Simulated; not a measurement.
# Na3Cl: candidate structures, part 2 of 2

2 trial structures of Na3Cl are relaxed, then compared.

DFT PBE, scalar-relativistic, plane waves, PAW. Earlier steps stand in the parts before.

### Step 4. Variant: ecutwfc 36.7 Ry, ecutrho_ratio 9

input.yaml reads:

```yaml
crystal:
  lattice:
    - [3.5513357804, 0.0, 0.0]
    - [0.0, 3.5513357804, 0.0]
    - [0.0, 0.0, 9.5032617522]
  atoms:
    - { symbol: Na, position: [0.0, 0.0, 0.5] }
    - { symbol: Na, position: [0.5, 0.5, 0.8219596323] }
    - { symbol: Na, position: [0.5, 0.5, 0.1780403677] }
    - { symbol: Cl, position: [0.0, 0.0, 0.0] }
basis:
  ecutwfc: "36.7 Ry"
  ecutrho_ratio: 9
kpoints:
  mp_grid: { grid: [14, 14, 6] }
hamiltonian:
  xc: pbe
scf:
  occupations: { method: gaussian, width: 0.1 }
output:
  forces: true
  eigenvalues: true
  stress: true
```

Run with:

```sh
$ dft run input.yaml --threads 1 --pin off --max-ram 2560MiB --backend cpu --events-out ev --progress --plain --runs-dir out
```

Output (excerpt; [...] marks lines left out):

```text
Warning: RAYON_NUM_THREADS=1 ignored (pool sized by the plan → 1); use --threads N
[...]
Pseudopotentials: kind: paw
Pseudopotential: Na, paw, valence charge 9, recommended cutoff 420 eV (normal), Na.paw
Pseudopotential: Cl, paw, valence charge 7, recommended cutoff 420 eV (normal), Cl.paw
Functional definition: PBE
[...]
Crystal: 4 atoms, lattice volume = 119.855 Å³
Basis set: ecut = 499.3289376138798 eV, 3059 PW (Γ), exchange–correlation on 80×80×216 points (8 copies of the dense FFT grid, shifted against one another)
Bands: 21, of which v1, the nominal top of the filled ones, is band 17 counted from 1 (16 counted from 0)
Symmetry: 16 space group operations
Space group: P4/mmm (ITA 123), of the structure as read, at distance tolerance 4.9e-5 Å
k-points: 144 of 1176
[...]
SCF iter   1: F=—  HF=-5541.879512 eV  |F-HF|=—  |Δ(HF+E_count)|=         —  Δρ=1.41e-3  dr2=2.62e-2  ethr=1.77e-3  ⟨swp⟩=5.8  Hψ=13046  notcnv=0
[...]
SCF iter  10: F=-5541.869779 eV  HF=-5541.869779 eV  |F-HF|=8.49e-10  |Δ(HF+E_count)|=   1.11e-8  Δρ=1.73e-6  dr2=7.71e-9  ethr=2.94e-10  ⟨swp⟩=5.6  Hψ=10779  notcnv=0
[...]
SCF converged after 10 iterations
Free energy (F): -5541.869779 eV
[...]
E sigma→0 (E₀):  -5541.867220 eV
Entropy (-TS):   -0.005118 eV (-1.279 meV/atom)
Fermi energy:    3.195988 eV
[...]
--- Forces (eV/Å), atoms counted from 1 ---
  atom   1  Na     0.00000000     0.00000000     0.00000000
  atom   2  Na     0.00000000     0.00000000    -0.00645865
  atom   3  Na     0.00000000     0.00000000     0.00645865
  atom   4  Cl    -0.00000000     0.00000000     0.00000000
[...]
--- Stress (GPa, compression-positive) ---
       -0.008082       0.000000       0.000000
        0.000000      -0.008082       0.000000
        0.000000       0.000000       0.006549
  P = ⅓ Tr σ = -0.0032 GPa (-0.032 kbar)
--- Band table (eV; the first three rows and the last of 144) ---
[... band rows left out ...]
[...]
```

It took 20 s on 1 thread of Intel Xeon Platinum 8488C (Sapphire Rapids), shared host; peak memory 0.74 GiB.

| run | ending | energy change | pressure (GPa) | gap (eV) | force (eV/Å) | cycles | time |
| --- | --- | --- | --- | --- | --- | --- | --- |
| step 3 | converged | 0 | 0.0 | 0.00 | 0.01 | - | 80 s |
| variant | converged | -0.4 meV/atom | 0.0 | 0.00 | 0.01 | 10 | 20 s |

Changing the cutoff and numerical grids hardly moves the energy: -0.4 meV/atom.

### Step 5. Candidate B: Cu3Au (L1_2) type (Pm-3m, No. 221)

The structure is cubic, space group Pm-3m (No. 221). The conventional cell has a = 4.850 Å, b = 4.850 Å, c = 4.850 Å, α = 90.00°, β = 90.00°, γ = 90.00°. Na (site symmetry 4/mmm) is surrounded by 8 Na at 3.43 Å and 4 Cl at 3.43 Å. Cl (site symmetry m-3m) is surrounded by 12 Na at 3.43 Å.

```xyz
4
Lattice="4.8505 0.0000 0.0000 0.0000 4.8505 0.0000 0.0000 0.0000 4.8505" Properties=species:S:1:pos:R:3 pbc="T T T"
Na    0.0000    2.4252    2.4252
Na    2.4252    0.0000    2.4252
Na    2.4252    2.4252    0.0000
Cl    0.0000    0.0000    0.0000
```

### Step 6. A first look at the start (candidate B)

input.yaml reads:

```yaml
crystal:
  lattice:
    - [4.8504600817, 0.0, 0.0]
    - [0.0, 4.8504600817, 0.0]
    - [0.0, 0.0, 4.8504600817]
  atoms:
    - { symbol: Na, position: [0.0, 0.5, 0.5] }
    - { symbol: Na, position: [0.5, 0.0, 0.5] }
    - { symbol: Na, position: [0.5, 0.5, 0.0] }
    - { symbol: Cl, position: [0.0, 0.0, 0.0] }
basis:
  ecutwfc: 420
kpoints:
  mp_grid: { grid: [4, 4, 4] }
hamiltonian:
  xc: pbe
scf:
  occupations: { method: gaussian, width: 0.1 }
  lower_state_search: "off"
output:
  forces: true
  stress: true
  eigenvalues: true
```

Run with:

```sh
$ dft run input.yaml --threads 1 --pin off --max-ram 2560MiB --backend cpu --events-out ev --progress --plain --runs-dir out
```

Output (excerpt; [...] marks lines left out):

```text
Warning: RAYON_NUM_THREADS=1 ignored (pool sized by the plan → 1); use --threads N
[...]
Pseudopotentials: kind: paw
Pseudopotential: Na, paw, valence charge 9, recommended cutoff 420 eV (normal), Na.paw
Pseudopotential: Cl, paw, valence charge 7, recommended cutoff 420 eV (normal), Cl.paw
Functional definition: PBE
[...]
Crystal: 4 atoms, lattice volume = 114.117 Å³
Basis set: ecut = 420 eV, 2205 PW (Γ), exchange–correlation on 72×72×72 points (8 copies of the dense FFT grid, shifted against one another)
Bands: 21, of which v1, the nominal top of the filled ones, is band 17 counted from 1 (16 counted from 0)
Symmetry: 48 space group operations
Space group: Pm-3m (ITA 221), of the structure as read, at distance tolerance 4.9e-5 Å
k-points: 10 of 64
[...]
SCF iter   1: F=—  HF=-5541.332294 eV  |F-HF|=—  |Δ(HF+E_count)|=         —  Δρ=3.84e-3  dr2=6.91e-2  ethr=1.77e-3  ⟨swp⟩=5.7  Hψ=882  notcnv=0
[...]
SCF iter   7: F=-5541.310671 eV  HF=-5541.310671 eV  |F-HF|=2.56e-8  |Δ(HF+E_count)|=   6.39e-8  Δρ=6.22e-6  dr2=5.03e-8  ethr=2.94e-10  ⟨swp⟩=6.2  Hψ=979  notcnv=0
[...]
SCF converged after 7 iterations
Free energy (F): -5541.310671 eV
[...]
E sigma→0 (E₀):  -5541.307704 eV
Entropy (-TS):   -0.005934 eV (-1.483 meV/atom)
Fermi energy:    3.256967 eV
[...]
--- Forces (eV/Å), atoms counted from 1 ---
  atom   1  Na     0.00000000    -0.00000000    -0.00000000
  atom   2  Na     0.00000000    -0.00000000    -0.00000000
  atom   3  Na     0.00000000     0.00000000     0.00000000
  atom   4  Cl    -0.00000000     0.00000000    -0.00000000
[...]
--- Stress (GPa, compression-positive) ---
        0.186907      -0.000000       0.000000
        0.000000       0.186907       0.000000
        0.000000       0.000000       0.186907
  P = ⅓ Tr σ = 0.1869 GPa (1.869 kbar)
--- Band table (eV; the first three rows and the last of 10) ---
[... band rows left out ...]
[...]
```

It took 1.4 s on 1 thread of Intel Xeon Platinum 8488C (Sapphire Rapids), shared host; peak memory 0.35 GiB.

From the probe: pressure 0.2 GPa, largest force 0.00 eV/Å, gap on this mesh none (metal). By this gap the next run takes a mesh of 10×10×10.

### Step 7. Relaxing cell and atoms (candidate B)

input.yaml, as its differences from that of step 6:

```diff
@@ -13,3 +13,3 @@
 kpoints:
-  mp_grid: { grid: [4, 4, 4] }
+  mp_grid: { grid: [10, 10, 10] }
 hamiltonian:
@@ -18,3 +18,2 @@
   occupations: { method: gaussian, width: 0.1 }
-  lower_state_search: "off"
 output:
@@ -23 +22,6 @@
   eigenvalues: true
+relax:
+  adjacent_minimum: "off"
+  f_tol: 0.01
+  max_steps: 80
+  cell: { stress_tol: 0.05 }
```

Run with:

```sh
$ dft run input.yaml --threads 1 --pin off --max-ram 2560MiB --backend cpu --events-out ev --progress --plain --runs-dir out
```

Output (excerpt; [...] marks lines left out):

```text
Warning: RAYON_NUM_THREADS=1 ignored (pool sized by the plan → 1); use --threads N
[...]
Pseudopotentials: kind: paw
Pseudopotential: Na, paw, valence charge 9, recommended cutoff 420 eV (normal), Na.paw
Pseudopotential: Cl, paw, valence charge 7, recommended cutoff 420 eV (normal), Cl.paw
Functional definition: PBE
[...]
Crystal: 4 atoms, lattice volume = 114.117 Å³
Basis set: ecut = 420 eV, 2205 PW (Γ), exchange–correlation on 72×72×72 points (8 copies of the dense FFT grid, shifted against one another)
Bands: 21, of which v1, the nominal top of the filled ones, is band 17 counted from 1 (16 counted from 0)
Symmetry: 48 space group operations
Space group: Pm-3m (ITA 221), of the structure as read, at distance tolerance 4.9e-5 Å
k-points: 56 of 1000
[...]
SCF iter   1: F=—  HF=-5541.346652 eV  |F-HF|=—  |Δ(HF+E_count)|=         —  Δρ=3.52e-3  dr2=5.83e-2  ethr=1.77e-3  ⟨swp⟩=5.7  Hψ=4884  notcnv=0
[...]
        0.001874       0.000000       0.000000
        0.000000       0.001874      -0.000000
        0.000000      -0.000000       0.001874
  P = ⅓ Tr σ = 0.0019 GPa (0.019 kbar)
--- Band table (eV; the first three rows and the last of 56) ---
[... band rows left out ...]
[...]
--- Relaxed structure (3 steps of the walk, 3 accepted, 1 SCFs on fresh bases) ---
  F+E_penalty+E_count = -5541.32853201 eV   max|allowed force component| = 9.184e-29 eV/Å   (the final SCF, on the basis selected at the relaxed cell)
  cell:  # Å, volume = 115.7939 Å³
    - [4.874108399956968, 5.416677968589101e-34, -1.6049416203226965e-35]
    - [2.848771376072786e-34, 4.874108399956968, 0.0]
    - [1.1234591342258874e-34, 0.0, 4.874108399956968]
  atoms:
    - { symbol: Na, position: [-2.895238583553626e-36, 0.49999999999999994, 0.49999999999999994] }
    - { symbol: Na, position: [0.49999999999999994, 3.877551674835979e-37, 0.49999999999999994] }
    - { symbol: Na, position: [0.49999999999999994, 0.49999999999999994, 2.326531004675964e-37] }
    - { symbol: Cl, position: [-4.136055114418336e-37, 7.755103349672219e-38, -1.8095241145874703e-37] }
```

Run time: 23 s. Hardware: 1 thread of Intel Xeon Platinum 8488C (Sapphire Rapids), shared host; peak memory 0.45 GiB.

Step by step:

```csv
step,energy from step 1 (eV/cell),largest force component (eV/Å),pressure (GPa),volume (Å³)
1,0.0000,0.0000,0.18,114.12
2,-0.0005,0.0000,0.12,114.64
3,-0.0009,0.0000,0.00,115.79
4,-0.0009,0.0000,0.00,115.79
```

Step 1 is the start. Step 4 repeats the geometry before it on a plane-wave basis chosen anew for that cell, so its energy need not be comparable with the rows above.

|  | before | after | change |
| --- | --- | --- | --- |
| a (Å) | 4.850 | 4.874 | +0.5 % |
| b (Å) | 4.850 | 4.874 | +0.5 % |
| c (Å) | 4.850 | 4.874 | +0.5 % |
| volume (Å³/atom) | 28.53 | 28.95 | +1.5 % |
| shortest distance (Å) | 3.430 | 3.447 | +0.5 % |
| space group (0.01 Å) | Pm-3m | Pm-3m | same |

The run keeps the 48 symmetry operations of the start, so it could not have lowered the symmetry.

### Step 8. Reference for the rattle test (candidate B)

input.yaml reads:

```yaml
crystal:
  lattice:
    - [0.0, 4.8741084, 0.0]
    - [0.0, 0.0, 4.8741084]
    - [9.7482167999, 0.0, 0.0]
  atoms:
    - { symbol: Na, position: [0.5, 0.5, 0.5] }
    - { symbol: Na, position: [0.5, 0.5, 0.0] }
    - { symbol: Na, position: [0.0, 0.5, 0.25] }
    - { symbol: Na, position: [0.0, 0.5, 0.75] }
    - { symbol: Na, position: [0.5, 0.0, 0.25] }
    - { symbol: Na, position: [0.5, 0.0, 0.75] }
    - { symbol: Cl, position: [0.0, 1.0, 0.5] }
    - { symbol: Cl, position: [0.0, 0.0, 0.0] }
basis:
  ecutwfc: 420
kpoints:
  mp_grid: { grid: [6, 6, 4] }
hamiltonian:
  xc: pbe
scf:
  occupations: { method: gaussian, width: 0.1 }
output:
  forces: true
  stress: true
  eigenvalues: true
```

Run with:

```sh
$ dft run input.yaml --threads 1 --pin off --max-ram 2560MiB --backend cpu --events-out ev --progress --plain --runs-dir out
```

Output (excerpt; [...] marks lines left out):

```text
[...]
SCF converged after 8 iterations
Free energy (F): -11082.650466 eV
[...]
E sigma→0 (E₀):  -11082.647642 eV
Entropy (-TS):   -0.005648 eV (-0.706 meV/atom)
Fermi energy:    3.332736 eV
[...]
--- Forces (eV/Å), atoms counted from 1 ---
  atom   1  Na    -0.00000000    -0.00000000     0.00000000
  atom   2  Na     0.00000000    -0.00000000     0.00000000
  atom   3  Na     0.00000000    -0.00000000     0.00000000
  atom   4  Na     0.00000000    -0.00000000     0.00000000
  atom   5  Na     0.00000000     0.00000000     0.00000000
  atom   6  Na     0.00000000     0.00000000     0.00000000
  atom   7  Cl     0.00000000     0.00000000    -0.00000000
  atom   8  Cl     0.00000000     0.00000000    -0.00000000
[...]
--- Stress (GPa, compression-positive) ---
       -0.007631       0.000000       0.000000
        0.000000       0.017347       0.000000
        0.000000       0.000000       0.017347
  P = ⅓ Tr σ = 0.0090 GPa (0.090 kbar)
--- Band table (eV; the first three rows and the last of 30) ---
[...]
```

It took 12 s on 1 thread of Intel Xeon Platinum 8488C (Sapphire Rapids), shared host; peak memory 0.56 GiB.

The cell is 2 times the relaxed one, so that distortions of longer period can show.

### Step 9. Rattled and relaxed without symmetry (candidate B)

Atoms are moved at random (σ = 0.15 Å a coordinate) and the cell is strained at random by about 1.5 %.

input.yaml reads:

```yaml
crystal:
  lattice:
    - [-0.0019700215, 4.8793313014, -0.1238611266]
    - [0.0625311996, -0.1238611266, 4.9296655877]
    - [9.9298241637, -0.0039400429, 0.1250623993]
  atoms:
    - { symbol: Na, position: [0.5243371921, 0.4259080208, 0.5006508589] }
    - { symbol: Na, position: [0.4942623154, 0.5620646495, 0.0056315654] }
    - { symbol: Na, position: [0.0268113186, 0.45978677, 0.2364378726] }
    - { symbol: Na, position: [0.0203850985, 0.497032158, 0.7684985525] }
    - { symbol: Na, position: [0.4276589013, 0.0156132889, 0.2568204689] }
    - { symbol: Na, position: [0.4941832183, 0.028566593, 0.7452907508] }
    - { symbol: Cl, position: [0.0088781145, 0.9693620011, 0.5092786332] }
    - { symbol: Cl, position: [0.0034838414, 0.0416665188, -0.0226087025] }
basis:
  ecutwfc: 420
kpoints:
  mp_grid: { grid: [6, 6, 4] }
hamiltonian:
  xc: pbe
scf:
  occupations: { method: gaussian, width: 0.1 }
output:
  forces: true
  stress: true
  eigenvalues: true
relax:
  adjacent_minimum: "off"
  f_tol: 0.015
  max_steps: 120
  cell: { stress_tol: 0.15 }
```

Run with:

```sh
$ dft run input.yaml --threads 1 --pin off --max-ram 2560MiB --backend cpu --events-out ev --progress --plain --runs-dir out
```

Output:

```text
Warning: RAYON_NUM_THREADS=1 ignored (pool sized by the plan → 1); use --threads N
Engine: dft, x86_64-unknown-linux-gnu
Pseudopotentials: kind: paw
Pseudopotential: Na, paw, valence charge 9, recommended cutoff 420 eV (normal), Na.paw
Pseudopotential: Cl, paw, valence charge 7, recommended cutoff 420 eV (normal), Cl.paw
Functional definition: PBE
  parameter kappa = 0.804
  parameter beta = 0.06672455060314922
  exchange = pbe_x(kappa = kappa, mu = beta*pi^2/3)
  correlation = pbe_c(beta = beta)
Crystal: 8 atoms, lattice volume = 238.656 Å³
Basis set: ecut = 420 eV, 4667 PW (Γ), exchange–correlation on 72×72×144 points (8 copies of the dense FFT grid, shifted against one another)
Bands: 42, of which v1, the nominal top of the filled ones, is band 34 counted from 1 (33 counted from 0)
Symmetry: 1 space group operations
Space group: P1 (ITA 1), of the structure as read, at distance tolerance 6.2e-5 Å
k-points: 76 of 144 (time reversal used)
Non-local potential: Na, projectors of the file, l = 0: 3, l = 1: 2, l = 2: 1
Non-local potential: Cl, projectors of the file, l = 0: 2, l = 1: 2, l = 2: 2
PAW form: soft (Blöchl's): semilocal exchange-correlation on the pseudo side does not see the compensation charge
PAW one-centre angular grid: Na, 110 points (default); XC on 64 Gauss nodes
PAW one-centre angular grid: Cl, 110 points (default); XC on 64 Gauss nodes
Initial density: superposition of atomic densities (neutral atoms: chi_scale 0, normalization atom), corrected by the library's trained network
Initial wavefunctions: pseudopotential atomic-orbital guess
Functional: x = pbe(κ = 0.804, μ = 0.2195149727645171), c = pbe(β = 0.06672455060314922)
SCF iter   1: F=—  HF=-11082.449955 eV  |F-HF|=—  |Δ(HF+E_count)|=         —  Δρ=3.34e-3  dr2=1.25e-1  ethr=1.77e-3  ⟨swp⟩=9.6  Hψ=13270  notcnv=0  defer=1
preconditioner: auto → Kerker (q_TF=auto, 2.213 Å⁻¹)  [metal: Δε(μ)=0.078 eV  Ē_g=6.017 eV  σ=0.100 eV  W_gap=0.42  n_scr=42 (ndim 8)  ℏωp=9.6 eV  f_vac=0.000  D(μ)=1.15/eV (n_scr^D=2)]
SCF iter   2: F=—  HF=-11082.435403 eV  |F-HF|=—  |Δ(HF+E_count)|=   1.46e-2  Δρ=2.49e-3  dr2=7.30e-2  ethr=1.84e-4  ⟨swp⟩=1.0  Hψ=3800  notcnv=0  defer=1
preconditioner: auto → Resta (q_TF=auto, 2.213 Å⁻¹)  ε∞=3.5  [insulator: Δε(μ)=0.104 eV  Ē_g=6.049 eV  σ=0.100 eV  W_gap=0.54  n_scr=42 (ndim 8)  ℏωp=9.6 eV  f_vac=0.000  D(μ)=1.23/eV (n_scr^D=2)  ε∞_Penn≈3.5]
SCF iter   3: F=—  HF=-11082.421236 eV  |F-HF|=—  |Δ(HF+E_count)|=   1.42e-2  Δρ=1.34e-3  dr2=1.65e-2  ethr=1.07e-4  ⟨swp⟩=2.0  Hψ=3089  notcnv=0  defer=1
SCF iter   4: F=—  HF=-11082.416610 eV  |F-HF|=—  |Δ(HF+E_count)|=   4.63e-3  Δρ=4.35e-4  dr2=1.37e-3  ethr=2.43e-5  ⟨swp⟩=2.0  Hψ=3251  notcnv=0  defer=1
SCF iter   5: F=—  HF=-11082.416305 eV  |F-HF|=—  |Δ(HF+E_count)|=   3.05e-4  Δρ=1.87e-4  dr2=1.33e-4  ethr=2.02e-6  ⟨swp⟩=2.0  Hψ=3876  notcnv=0  defer=13
SCF iter   6: F=—  HF=-11082.416305 eV  |F-HF|=—  |Δ(HF+E_count)|=   4.16e-7  Δρ=1.07e-4  dr2=3.12e-5  ethr=1.96e-7  ⟨swp⟩=2.0  Hψ=3817  notcnv=0  defer=18
SCF iter   7: F=—  HF=-11082.416386 eV  |F-HF|=—  |Δ(HF+E_count)|=   8.06e-5  Δρ=3.29e-5  dr2=4.69e-6  ethr=4.60e-8  ⟨swp⟩=3.0  Hψ=5928  notcnv=0  defer=69
SCF iter   8: F=—  HF=-11082.416385 eV  |F-HF|=—  |Δ(HF+E_count)|=   6.91e-7  Δρ=9.21e-6  dr2=5.32e-7  ethr=6.89e-9  ⟨swp⟩=2.0  Hψ=3608  notcnv=0  defer=69
SCF iter   9: F=-11082.416385 eV  HF=-11082.416385 eV  |F-HF|=3.41e-8  |Δ(HF+E_count)|=   3.78e-8  Δρ=3.27e-6  dr2=5.88e-8  ethr=1.47e-10  ⟨swp⟩=9.9  Hψ=12703  notcnv=0
SCF 1 converged in 9 iterations: F = -11082.416385 eV  dr2 = 5.88e-8
relax step   1: F+E_penalty+E_count = -11082.41638480 eV  Δ(F+E_penalty+E_count) = +0.000e0 eV  max|allowed force component| = 4.124e-1 eV/Å  Δτ_max = 0.0000 Å  P = +0.017 GPa  Ω = 238.656 Å³  (9 SCF iters, dr2 threshold 1.00e-7 eV, accepted)
Crystal: 8 atoms, lattice volume = 236.215 Å³
Basis set: ecut = 420 eV, 4605 PW (Γ), exchange–correlation on 72×72×144 points (8 copies of the dense FFT grid, shifted against one another)
Initial density: handed on by an earlier stage of this run
Initial wavefunctions: those handed on with the density
iter 1 solved again at ethr=2.11e-4 eV; its pass at ethr=3.10e-3 eV (dr2=1.43e-1 eV) is discarded
SCF iter   1: F=—  HF=-11082.613534 eV  |F-HF|=—  |Δ(HF+E_count)|=         —  Δρ=7.33e-3  dr2=1.46e-1  ethr=2.11e-4  ⟨swp⟩=1.0  Hψ=15354  notcnv=0
preconditioner: auto → Resta (q_TF=auto, 2.217 Å⁻¹)  ε∞=3.5  [insulator: Δε(μ)=0.112 eV  Ē_g=6.111 eV  σ=0.100 eV  W_gap=0.57  n_scr=42 (ndim 8)  ℏωp=9.7 eV  f_vac=0.001  D(μ)=1.26/eV (n_scr^D=2)  ε∞_Penn≈3.5]
SCF iter   2: F=—  HF=-11082.570192 eV  |F-HF|=—  |Δ(HF+E_count)|=   4.33e-2  Δρ=3.46e-3  dr2=2.82e-2  ethr=2.11e-4  ⟨swp⟩=2.0  Hψ=3587  notcnv=0
preconditioner: auto → Kerker (q_TF=auto, 2.217 Å⁻¹)  [metal: Δε(μ)=0.081 eV  Ē_g=6.135 eV  σ=0.100 eV  W_gap=0.43  n_scr=42 (ndim 8)  ℏωp=9.7 eV  f_vac=0.002  D(μ)=1.36/eV (n_scr^D=2)]
SCF iter   3: F=—  HF=-11082.559625 eV  |F-HF|=—  |Δ(HF+E_count)|=   1.06e-2  Δρ=5.72e-4  dr2=1.64e-3  ethr=4.15e-5  ⟨swp⟩=2.0  Hψ=4793  notcnv=0
SCF iter   4: F=—  HF=-11082.559281 eV  |F-HF|=—  |Δ(HF+E_count)|=   3.44e-4  Δρ=1.79e-4  dr2=5.02e-4  ethr=2.42e-6  ⟨swp⟩=2.0  Hψ=4785  notcnv=0
SCF iter   5: F=—  HF=-11082.559268 eV  |F-HF|=—  |Δ(HF+E_count)|=   1.35e-5  Δρ=1.03e-4  dr2=1.47e-4  ethr=7.39e-7  ⟨swp⟩=2.0  Hψ=3922  notcnv=0
SCF iter   6: F=—  HF=-11082.559233 eV  |F-HF|=—  |Δ(HF+E_count)|=   3.46e-5  Δρ=4.18e-5  dr2=1.52e-5  ethr=2.17e-7  ⟨swp⟩=2.1  Hψ=4891  notcnv=0
SCF iter   7: F=—  HF=-11082.559232 eV  |F-HF|=—  |Δ(HF+E_count)|=   1.16e-6  Δρ=1.69e-5  dr2=1.75e-6  ethr=2.24e-8  ⟨swp⟩=2.0  Hψ=3502  notcnv=0
```

Run time: 1.8 min. Hardware: 1 thread of Intel Xeon Platinum 8488C (Sapphire Rapids), shared host.

It was stopped at the time limit.

### Step 10. Results

What follows sums up all 2 parts.

Formation energies count from the elements, computed with the same settings in runs not shown here.

```
candidate                                                              start  space group at the end  atoms  volume (Å³/atom)  energy above the lowest (meV/atom)  gap on the mesh (eV)  formation energy (eV/atom)
        A  structure listed in a database for this formula (P4/mmm, No. 123)                  P4/mmm      4             29.96                                 0.0                  0.00                      -0.794
        B                                 Cu3Au (L1_2) type (Pm-3m, No. 221)                   Pm-3m      4             28.95                               134.5                  0.00                      -0.659
```

In words: The lowest is A, in P4/mmm; B follows 134 meV/atom higher. The ranking holds among these candidates alone. With -0.79 eV/atom the lowest lies under the elements, which doesn't yet make it stable against other compounds of them. Spin polarisation is off in the runs that give these values; a magnetic solution could lie lower.
